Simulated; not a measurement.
# AlN: random displacements, part 2 of 2

The task, for AlN: compute energies and forces of randomly disturbed cells.

DFT PBE, scalar-relativistic, plane waves, PAW. Earlier steps stand in the parts before.

## 9. Point rms move = 0.088 Å

Input file input.yaml:

```yaml
crystal:
  lattice:
    - [4.3679871192, 0.0, 0.0]
    - [0.0, -4.3679871192, 0.0]
    - [0.0, 0.0, -4.3679871192]
  atoms:
    - { symbol: Al, position: [0.0013655069, 0.4956945419, 0.4926026376] }
    - { symbol: Al, position: [0.4924130111, 0.0193245253, 0.5014531847] }
    - { symbol: Al, position: [0.5123099828, 0.491858706, -0.0085478885] }
    - { symbol: Al, position: [0.004406603, 0.0076785262, 0.0034121266] }
    - { symbol: "N", position: [0.7554820584, 0.7412700727, 0.7623360976] }
    - { symbol: "N", position: [0.2509583904, 0.2567692288, 0.7645138684] }
    - { symbol: "N", position: [0.2266325673, 0.7298295087, 0.2608091531] }
    - { symbol: "N", position: [0.7564318802, 0.2575748904, 0.2234208203] }
basis:
  ecutwfc: 520.0
kpoints:
  mp_grid: { grid: [6, 6, 6] }
hamiltonian:
  xc: pbe
scf:
  occupations: { method: gaussian, width: 0.05 }
output:
  forces: true
  stress: true
  eigenvalues: true
```

On the command line:

```bash
$ dft run input.yaml --threads 1 --pin off --max-ram 2560MiB --backend cpu --events-out ev --progress --plain --runs-dir out
```

Standard output (excerpt; [...] marks lines left out):

```text
[...]
SCF converged after 6 iterations
Free energy (F): -3696.019651 eV
[...]
E sigma→0 (E₀):  -3696.019651 eV
Fermi energy:    8.537728 eV
[...]
--- Forces (eV/Å), atoms counted from 1 ---
  atom   1  Al    -1.23233916     0.32447996    -1.61998524
  atom   2  Al     0.58039069     1.90921845     0.31293101
  atom   3  Al    -1.37840285    -1.70926449    -0.68972387
  atom   4  Al     0.07334320     1.84084007     0.29276230
  atom   5  N     -0.20887546    -1.36803052     1.55903765
  atom   6  N     -0.14812479     0.54483841     1.45004185
  atom   7  N      2.85889330    -2.50546333     1.41606205
  atom   8  N     -0.54488798     0.96337545    -2.72112068
[...]
--- Stress (GPa, compression-positive) ---
        8.292576      -2.007332       2.360339
       -2.007270       7.513075      -2.595492
        2.360330      -2.595541       7.555953
  P = ⅓ Tr σ = 7.7872 GPa (77.872 kbar)
--- Band table (eV; the first three rows and the last of 112) ---
  k-point 0: bands = ["-8.0572", "-5.6244", "-5.2992", "-5.0307", "1.9969", "2.0309", "2.1170", "4.9741", "5.0469", "5.1473", "5.2005", "5.3051", "5.3867", "6.8484", "7.0255", "7.1420", "9.9163", "10.1652", "10.7717", "11.2189", "15.3238", "15.5160", "15.5897"]
[...]
```

Wall time 24 s (1 thread of Intel Xeon Platinum 8259CL at 2.50GHz (Skylake/Cascade Lake), shared host); peak memory 0.56 GiB.

## 10. A further run, with the input changed

input.yaml: that of step 9 with these lines changed.

```diff
@@ -17,3 +17,3 @@
 kpoints:
-  mp_grid: { grid: [6, 6, 6] }
+  mp_grid: { grid: [1, 1, 1] }
 hamiltonian:
@@ -22,5 +22,6 @@
   occupations: { method: gaussian, width: 0.05 }
+  max_iter: 80
 output:
   forces: true
+  eigenvalues: true
   stress: true
-  eigenvalues: true
```

On the command line:

```bash
$ dft run input.yaml --threads 1 --pin off --max-ram 2560MiB --backend cpu --events-out ev --progress --plain --runs-dir out
```

Standard output (excerpt; [...] marks lines left out):

```text
Warning: RAYON_NUM_THREADS=1 ignored (pool sized by the plan → 1); use --threads N
[...]
[... 4 set-up lines as earlier in the session ...]
[...]
Crystal: 8 atoms, lattice volume = 83.338 Å³
Basis set: ecut = 520 eV, 2205 PW (Γ), exchange–correlation on 72×72×72 points (8 copies of the dense FFT grid, shifted against one another)
Bands: 24, of which v1, the nominal top of the filled ones, is band 16 counted from 1 (15 counted from 0)
[... 2 set-up lines as earlier in the session ...]
k-points: 1
[...]
SCF iter   1: F=—  HF=-3689.016742 eV  |F-HF|=—  |Δ(HF+E_count)|=         —  Δρ=3.20e-2  dr2=1.15e0  ethr=1.77e-3  ⟨swp⟩=11.0  Hψ=160  notcnv=0
[...]
Free energy (F): -3688.802363 eV
[...]
E sigma→0 (E₀):  -3688.802363 eV
Fermi energy:    8.974500 eV
[...]
--- Forces (eV/Å), atoms counted from 1 ---
  atom   1  Al    -0.91604188    -0.22031145    -1.38371563
  atom   2  Al     0.45775139     2.08443796     0.08029872
  atom   3  Al    -1.17218164    -1.46959542    -0.54416435
  atom   4  Al    -0.20348052     1.91518036     0.28823878
  atom   5  N      0.05465468    -0.98093003     0.99692016
  atom   6  N      0.16111063     0.17068786     1.06708096
  atom   7  N      1.72685211    -1.88379553     0.94855615
  atom   8  N     -0.10867691     0.38434757    -1.45328406
[...]
--- Stress (GPa, compression-positive) ---
       16.290405      -1.562416       1.987323
       -1.562274      15.256334      -2.130379
        1.987357      -2.130521      15.639703
  P = ⅓ Tr σ = 15.7288 GPa (157.288 kbar)
--- Band table (eV) ---
  k-point 0: bands = ["-7.6081", "-5.0941", "-4.7126", "-4.4056", "2.3425", "2.3681", "2.4379", "5.4229", "5.5122", "5.6219", "5.6546", "5.7690", "5.8814", "7.4269", "7.6048", "7.7227", "10.2263", "10.5064", "11.1281", "11.7063"]
```

Run time: 0.9 s. Hardware: 1 thread of Intel Xeon Platinum 8259CL at 2.50GHz (Skylake/Cascade Lake), shared host; peak memory 0.33 GiB.

## 11. Checking the result

The program finished normally. That alone doesn't make the input a sound one.

Look at the input: kpoints.mp_grid.grid is [1, 1, 1]. The zone is sampled at a single point, which suits only large cells or molecules.

To undo it: set kpoints.mp_grid.grid to [6, 6, 6].

```tsv
run	ending	energy change	pressure (GPa)	gap (eV)	force (eV/Å)	cycles	time
step 9	converged	0	7.8	2.76	4.06	6	24 s
altered	converged	+902.2 meV/atom	15.7	2.50	2.73	8	0.9 s
```

Changing the k-point mesh moves the energy by +902.2 meV/atom, and the pressure goes from 7.8 to 15.7 GPa, the gap on the mesh goes from 2.76 to 2.50 eV and the largest force goes from 4.06 to 2.73 eV/Å. The energy is not variational in the mesh, so the sign tells nothing. A gap read on a mesh depends on which points the mesh holds, and a coarse mesh shifts the density too. Cost: 8 SCF cycles against 6, 0.9 s against 24 s.

## 12. At rms move = 0.127 Å

Input file input.yaml:

```yaml
crystal:
  lattice:
    - [4.3679871192, 0.0, 0.0]
    - [0.0, -4.3679871192, 0.0]
    - [0.0, 0.0, -4.3679871192]
  atoms:
    - { symbol: Al, position: [0.0177993376, 0.5423540232, 0.4893330167] }
    - { symbol: Al, position: [0.4901546642, -0.0020675975, 0.4952503777] }
    - { symbol: Al, position: [0.4849532406, 0.5145293256, 0.0089534727] }
    - { symbol: Al, position: [-0.0280664115, -0.0152862738, -0.0083757208] }
    - { symbol: "N", position: [0.7429031392, 0.7326145851, 0.748481728] }
    - { symbol: "N", position: [0.2436876798, 0.2210344659, 0.7672115436] }
    - { symbol: "N", position: [0.2726226452, 0.7516822695, 0.2536391066] }
    - { symbol: "N", position: [0.7759457048, 0.2551392021, 0.2455064756] }
basis:
  ecutwfc: 520.0
kpoints:
  mp_grid: { grid: [6, 6, 6] }
hamiltonian:
  xc: pbe
scf:
  occupations: { method: gaussian, width: 0.05 }
output:
  forces: true
  stress: true
  eigenvalues: true
```

On the command line:

```bash
$ dft run input.yaml --threads 1 --pin off --max-ram 2560MiB --backend cpu --events-out ev --progress --plain --runs-dir out
```

Standard output (excerpt; [...] marks lines left out):

```text
Warning: RAYON_NUM_THREADS=1 ignored (pool sized by the plan → 1); use --threads N
[...]
[... 4 set-up lines as earlier in the session ...]
[...]
Crystal: 8 atoms, lattice volume = 83.338 Å³
Basis set: ecut = 520 eV, 2205 PW (Γ), exchange–correlation on 72×72×72 points (8 copies of the dense FFT grid, shifted against one another)
Bands: 24, of which v1, the nominal top of the filled ones, is band 16 counted from 1 (15 counted from 0)
[... 2 set-up lines as earlier in the session ...]
k-points: 112 of 216 (time reversal used)
[...]
SCF converged after 6 iterations
Free energy (F): -3695.531807 eV
[...]
E sigma→0 (E₀):  -3695.531807 eV
Fermi energy:    8.513437 eV
[...]
--- Forces (eV/Å), atoms counted from 1 ---
  atom   1  Al    -1.38493582     4.23489690    -1.35545429
  atom   2  Al     1.84917688    -2.03193187    -1.00125487
  atom   3  Al     1.66245804     3.48834659     1.40027571
  atom   4  Al     1.45312734    -1.34077258    -0.44453324
  atom   5  N     -0.34301479    -0.79424160     0.47846465
  atom   6  N      0.44560204    -2.04028166     1.03589931
  atom   7  N     -1.89883763    -1.09718494     0.77567540
  atom   8  N     -1.78356941    -0.41878585    -0.88909688
[...]
--- Stress (GPa, compression-positive) ---
        8.195329      -1.204922       5.477831
       -1.204940       5.691387       4.821083
        5.477868       4.821063      10.637621
  P = ⅓ Tr σ = 8.1748 GPa (81.748 kbar)
--- Band table (eV; the first three rows and the last of 112) ---
[... band rows left out ...]
[...]
```

Wall time 24 s (1 thread of Intel Xeon Platinum 8259CL at 2.50GHz (Skylake/Cascade Lake), shared host); peak memory 0.56 GiB.

## 13. Changing settings: xc_grid 4

input.yaml: that of step 12 with these lines changed.

```diff
@@ -16,2 +16,3 @@
   ecutwfc: 520.0
+  xc_grid: 4
 kpoints:
@@ -24,3 +25,3 @@
   forces: true
+  eigenvalues: true
   stress: true
-  eigenvalues: true
```

On the command line:

```bash
$ dft run input.yaml --threads 1 --pin off --max-ram 2560MiB --backend cpu --events-out ev --progress --plain --runs-dir out
```

Standard output (excerpt; [...] marks lines left out):

```text
Warning: RAYON_NUM_THREADS=1 ignored (pool sized by the plan → 1); use --threads N
[...]
[... 4 set-up lines as earlier in the session ...]
[...]
Crystal: 8 atoms, lattice volume = 83.338 Å³
Basis set: ecut = 520 eV, 2205 PW (Γ), exchange–correlation on 144×144×144 points (64 copies of the dense FFT grid, shifted against one another)
Bands: 24, of which v1, the nominal top of the filled ones, is band 16 counted from 1 (15 counted from 0)
[... 2 set-up lines as earlier in the session ...]
k-points: 112 of 216 (time reversal used)
[...]
SCF converged after 6 iterations
Free energy (F): -3695.531823 eV
[...]
E sigma→0 (E₀):  -3695.531823 eV
Fermi energy:    8.513438 eV
[...]
--- Forces (eV/Å), atoms counted from 1 ---
  atom   1  Al    -1.38493650     4.23489543    -1.35545579
  atom   2  Al     1.84917609    -2.03193333    -1.00125427
  atom   3  Al     1.66246010     3.48834571     1.40027679
  atom   4  Al     1.45312622    -1.34077364    -0.44453355
  atom   5  N     -0.34301343    -0.79423930     0.47846299
  atom   6  N      0.44560019    -2.04027931     1.03589876
  atom   7  N     -1.89883842    -1.09718641     0.77567565
  atom   8  N     -1.78356837    -0.41878472    -0.88909478
[...]
--- Stress (GPa, compression-positive) ---
        8.195359      -1.204923       5.477824
       -1.204942       5.691419       4.821083
        5.477861       4.821064      10.637650
  P = ⅓ Tr σ = 8.1748 GPa (81.748 kbar)
--- Band table (eV; the first three rows and the last of 112) ---
[... band rows left out ...]
[...]
```

Run time: 24 s. Hardware: 1 thread of Intel Xeon Platinum 8259CL at 2.50GHz (Skylake/Cascade Lake), shared host; peak memory 0.63 GiB.

```tsv
run	ending	energy change	pressure (GPa)	gap (eV)	force (eV/Å)	cycles	time
step 12	converged	0	8.2	2.01	4.66	6	24 s
variant	converged	0.0 meV/atom	8.2	2.01	4.66	6	24 s
```

Changing the numerical grids leaves the energy as it was (0.0 meV/atom).

## 14. At rms move = 0.047 Å

Input file input.yaml:

```yaml
crystal:
  lattice:
    - [4.5261720824, -0.1408048989, -0.3030614636]
    - [0.1408048989, -4.3018021484, -0.3484036631]
    - [0.3030614636, -0.3484036631, -4.4563323903]
  atoms:
    - { symbol: Al, position: [0.0072168955, 0.5019625628, 0.4952481336] }
    - { symbol: Al, position: [0.4881569865, 0.0069265821, 0.5016792335] }
    - { symbol: Al, position: [0.5012733558, 0.5070177704, 0.0057188601] }
    - { symbol: Al, position: [0.0111392378, -0.0017490475, 0.000909149] }
    - { symbol: "N", position: [0.7457978189, 0.7510864564, 0.7571000845] }
    - { symbol: "N", position: [0.256735409, 0.2452251605, 0.7463202858] }
    - { symbol: "N", position: [0.240279529, 0.7527746436, 0.2461064661] }
    - { symbol: "N", position: [0.7494007675, 0.2367558716, 0.2469177875] }
basis:
  ecutwfc: 520.0
kpoints:
  mp_grid: { grid: [6, 6, 6] }
hamiltonian:
  xc: pbe
scf:
  occupations: { method: gaussian, width: 0.05 }
output:
  forces: true
  stress: true
  eigenvalues: true
```

On the command line:

```bash
$ dft run input.yaml --threads 1 --pin off --max-ram 2560MiB --backend cpu --events-out ev --progress --plain --runs-dir out
```

Standard output (excerpt; [...] marks lines left out):

```text
Warning: RAYON_NUM_THREADS=1 ignored (pool sized by the plan → 1); use --threads N
[...]
[... 4 set-up lines as earlier in the session ...]
[...]
Crystal: 8 atoms, lattice volume = 85.765 Å³
Basis set: ecut = 520 eV, 2305 PW (Γ), exchange–correlation on 72×72×72 points (8 copies of the dense FFT grid, shifted against one another)
Bands: 24, of which v1, the nominal top of the filled ones, is band 16 counted from 1 (15 counted from 0)
[... 2 set-up lines as earlier in the session ...]
k-points: 112 of 216 (time reversal used)
[...]
SCF converged after 6 iterations
Free energy (F): -3693.993005 eV
[...]
E sigma→0 (E₀):  -3693.993005 eV
Fermi energy:    8.301025 eV
[...]
--- Forces (eV/Å), atoms counted from 1 ---
  atom   1  Al    -2.30533823     1.20626642    -1.87350149
  atom   2  Al     0.57646589     1.68551145    -0.39455137
  atom   3  Al    -0.59958841     1.44177229    -0.60824647
  atom   4  Al    -2.46586760     0.16628665     0.01725037
  atom   5  N      1.52160088    -0.86771206     1.60912770
  atom   6  N      0.12426324    -1.72089802     0.34032566
  atom   7  N      2.29658758    -0.53503893     0.26784264
  atom   8  N      0.85201599    -1.37627614     0.64163354
[...]
--- Stress (GPa, compression-positive) ---
        6.233830       6.201328      26.604989
        6.201307      12.950630     -32.988931
       26.604797     -32.988795      12.275541
  P = ⅓ Tr σ = 10.4867 GPa (104.867 kbar)
--- Band table (eV; the first three rows and the last of 112) ---
[... band rows left out ...]
[...]
```

Run time: 23 s. Hardware: 1 thread of Intel Xeon Platinum 8259CL at 2.50GHz (Skylake/Cascade Lake), shared host; peak memory 0.55 GiB.

## 15. The same system, input altered

input.yaml: that of step 14 with these lines changed.

```diff
@@ -22,5 +22,7 @@
   occupations: { method: gaussian, width: 0.05 }
+  convergence: { dr2_threshold: -1.0e-06 }
+  max_iter: 60
 output:
   forces: true
+  eigenvalues: true
   stress: true
-  eigenvalues: true
```

On the command line:

```bash
$ dft run input.yaml --threads 1 --pin off --max-ram 2560MiB --backend cpu --events-out ev --progress --plain --runs-dir out
```

Standard output:

```text
Error: invalid value for `scf.convergence.dr2_threshold`: must be finite and > 0; got -0.000001 eV
```

It took 0.03 s on 1 thread of Intel Xeon Platinum 8259CL at 2.50GHz (Skylake/Cascade Lake), shared host; peak memory 0.043 GiB.

## 16. What went wrong

The run ended at the input check. The line that matters: «invalid value for `scf.convergence.dr2_threshold`: must be finite and > 0; got -0.000001 eV»

In the input, scf.convergence.dr2_threshold is -1.0e-06. A value lies outside the range that the key allows.

What to do: delete scf.convergence.dr2_threshold (the default then holds).

## 17. Results of the scan

Collected from the runs (energy zero: the undisturbed cell):

```tsv
rms move (Å)	ΔE (meV/atom)	largest force (eV/Å)	shortest distance (Å)	pressure (GPa)	gap on the mesh (eV)
0.000	0.0	0.00	1.89	4.9	3.33
0.047	355.0	3.21	1.73	10.5	2.09
0.061	53.0	2.99	1.76	3.7	2.86
0.088	101.7	4.06	1.74	7.8	2.76
0.127	162.7	4.66	1.75	8.2	2.01
0.290	834.6	12.00	1.53	18.5	0.84
```

## 18. What came out

This closing draws on all 2 parts.

```
                                                    quantity                                                                                            value
                                              costliest cell                                                         834.6 meV/atom at an rms move of 0.290 Å
step 6, run with xc_grid 1, ecutrho_ratio 4 (against step 5)                                                                                     0.0 meV/atom
                   step 8, run with xc rpbe (against step 7)  converged; the pressure goes from 3.7 to 7.3 GPa; the gap on the mesh goes from 2.86 to 2.90 eV
   step 10, run with mp_grid.grid [1, 1, 1] (against step 9)                                                      converged, 8 SCF cycles; not a sound result
               step 13, run with xc_grid 4 (against step 12)                                                                                     0.0 meV/atom
  step 15, run with dr2_threshold -1.0e-06 (against step 14)                                                                                          refused
```

What this shows: The settings of these runs were drawn from a wide range and may not be converged. The cost runs from 53.0 to 834.6 meV/atom. Energy over the square of the rms move lies between 9.9 and 159.4 eV/Å² per atom; a harmonic solid under isotropic random moves would keep it roughly constant, while strain and close contacts change it. The gap on the mesh stays between 0.84 and 3.33 eV.
